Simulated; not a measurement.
# AlGaGeH (quartet): relaxing a cheap start

Aim: relax a generated start of AlGaGeH (quartet) and see which bonds hold.

Computed with an electronic-structure code, Gaussian basis. Level: UKS PBE0/def2-TZVP.

### 1 The system as given

4 atoms, charge 0, spin multiplicity 4.

Atoms are counted from 1 here; the program's logs count them from 0.

Bond lengths: Al1–Ge2 2.412 Å, Ga3–H4 1.854 Å.

As a file:

```xyz
4
charge 0, multiplicity 4
Al   -1.2590   -1.3348   -0.0181
Ge   -0.9212    1.0531    0.0205
Ga    1.4052   -0.5882   -0.0144
H     2.8887    0.5237   -0.0008
```

The start was built by rule and, where that kept it together, relaxed with GFN2-xTB. Sticks and bond lists go by distance. No spin-orbit coupling is included. 

### 2 Relaxation

in.yaml reads:

```yaml
crystal:
  periodic: [false, false, false]
  atoms:
    - {symbol: Al, position_ang: [-1.259048, -1.334845, -0.018084]}
    - {symbol: Ge, position_ang: [-0.921215, 1.053090, 0.020541]}
    - {symbol: Ga, position_ang: [1.405225, -0.588158, -0.014391]}
    - {symbol: H, position_ang: [2.888664, 0.523722, -0.000753]}
basis:
  gaussian: {orbitals: def2-TZVP}
magnetization: {spin_polarized: true, initial_magnetization: 3}
hamiltonian: {xc: pbe0}
relax: {f_tol: 0.004, max_steps: 80}
```

On the command line:

```bash
dft run in.yaml --threads 1 --pin off --events-out ev --progress --plain --max-ram 2176MiB
```

Log, cut to the lines that bear on the results:

```text
Functional definition: PBE0
  name "PBE0"
  cite "Adamo & Barone, J. Chem. Phys. 110, 6158 (1999) doi:10.1063/1.478522"
  cite "Perdew, Burke & Ernzerhof, Phys. Rev. Lett. 77, 3865 (1996) doi:10.1103/PhysRevLett.77.3865"
  parent pbe
[...]
975 factors; integrals over basis functions are off by at most 2.4e-4 eV
[...]
mean field -115490.33298478 eV, -4244.1914550314 hartree, gradient 2.6e-5 eV, S^2 3.771333; 2 other end points of the search recorded, 0 dependent functions left out
[...]
reference -115490.33301292 eV, -4244.1914560656 hartree; 40, 37 occupied and 99, 102 virtual orbitals, 975 factors
relax step   1: F+E_penalty+E_count = -115490.33298478 eV  Δ(F+E_penalty+E_count) = +0.000e0 eV  max|allowed force component| = 1.519e0 eV/Å  Δτ_max = 0.0000 Å  (51 SCF iters, accepted)
[...]
relax step   7: F+E_penalty+E_count = -115490.86733359 eV  Δ(F+E_penalty+E_count) = -7.230e-5 eV  max|allowed force component| = 4.660e-3 eV/Å  Δτ_max = 0.0088 Å  (36 SCF iters, accepted)
[...]
relax step   8: F+E_penalty+E_count = -115490.86733496 eV  Δ(F+E_penalty+E_count) = -1.376e-6 eV  max|allowed force component| = 7.674e-4 eV/Å  Δτ_max = 0.0004 Å  (31 SCF iters, accepted)
975 factors; integrals over basis functions are off by at most 5.4e-4 eV
[...]
mean field -115490.86733496 eV, -4244.2110920385 hartree, gradient 2.7e-5 eV, S^2 3.760166; 2 other end points of the search recorded, 0 dependent functions left out
[...]
reference -115490.86736364 eV, -4244.2110930923 hartree; 40, 37 occupied and 99, 102 virtual orbitals, 975 factors
Total energy: -115490.86736364 eV, -4244.2110930923 hartree
Atom 0 at    -1.022813    -1.461899    -0.020972 Å, force     0.000171    -0.000521    -0.000009 eV/Å
Atom 1 at    -0.920462     1.106308     0.021424 Å, force    -0.000227     0.000767     0.000014 eV/Å
Atom 2 at     1.250502    -0.123393    -0.006151 Å, force     0.000052    -0.000230    -0.000004 eV/Å
Atom 3 at     2.806400     0.132792    -0.006988 Å, force     0.000004    -0.000016    -0.000000 eV/Å
Dipole moment:     0.024669    -0.116661    -0.002022 e Å
```

Run time: 94 s. Hardware: 1 thread of Intel Xeon Platinum 8488C, shared host; peak memory 0.45 GiB.

Step by step:

```
step  energy from step 1 (eV)  largest force component (eV/Å)
   1                   0.0000                          1.5194
   2                  -0.4045                          1.1621
   3                  -0.4744                          0.2374
   4                  -0.5076                          0.6689
   5                  -0.5331                          0.1473
   6                  -0.5343                          0.0107
   7                  -0.5343                          0.0047
   8                  -0.5344                          0.0008
```

Bond lengths before and after, largest changes first:

| bond | before (Å) | after (Å) | change (Å) |
| --- | --- | --- | --- |
| Ge2–Ga3 | 2.847 | 2.495 | -0.352 |
| Ga3–H4 | 1.854 | 1.577 | -0.277 |
| Al1–Ge2 | 2.412 | 2.571 | +0.159 |
| Al1–Ga3 | 2.767 | 2.638 | -0.129 |

Mulliken charges at the end point, from the report:

```
atom  value (e)
 Al1       0.11
 Ge2      -0.17
 Ga3       0.12
  H4      -0.05
```

At the end: Bond lengths: Al1–Ge2 2.571 Å, Al1–Ga3 2.638 Å, Ge2–Ga3 2.495 Å, Ga3–H4 1.577 Å. Angles: Ge2–Al1–Ga3 57.2°, Al1–Ge2–Ga3 62.7°, Al1–Ga3–Ge2 60.0°, Al1–Ga3–H4 158.9°, Ge2–Ga3–H4 141.1°.

### 3 Results

| quantity | value |
| --- | --- |
| steps | 8 |
| energy gained | 0.534 eV |
| shift from the start (rms) | 0.344 Å |
| total energy | -115490.8674 eV |
| dipole moment | 0.57 D |
| ⟨S²⟩ | 3.760 |

**Reading.** By distance, Al1–Ga3, Ge2–Ga3 formed. Ge2–Ga3 went from 2.847 to 2.495 Å. No vibrations were run, so this is a stationary point, not a proven minimum, and this spin need not be the ground state's.
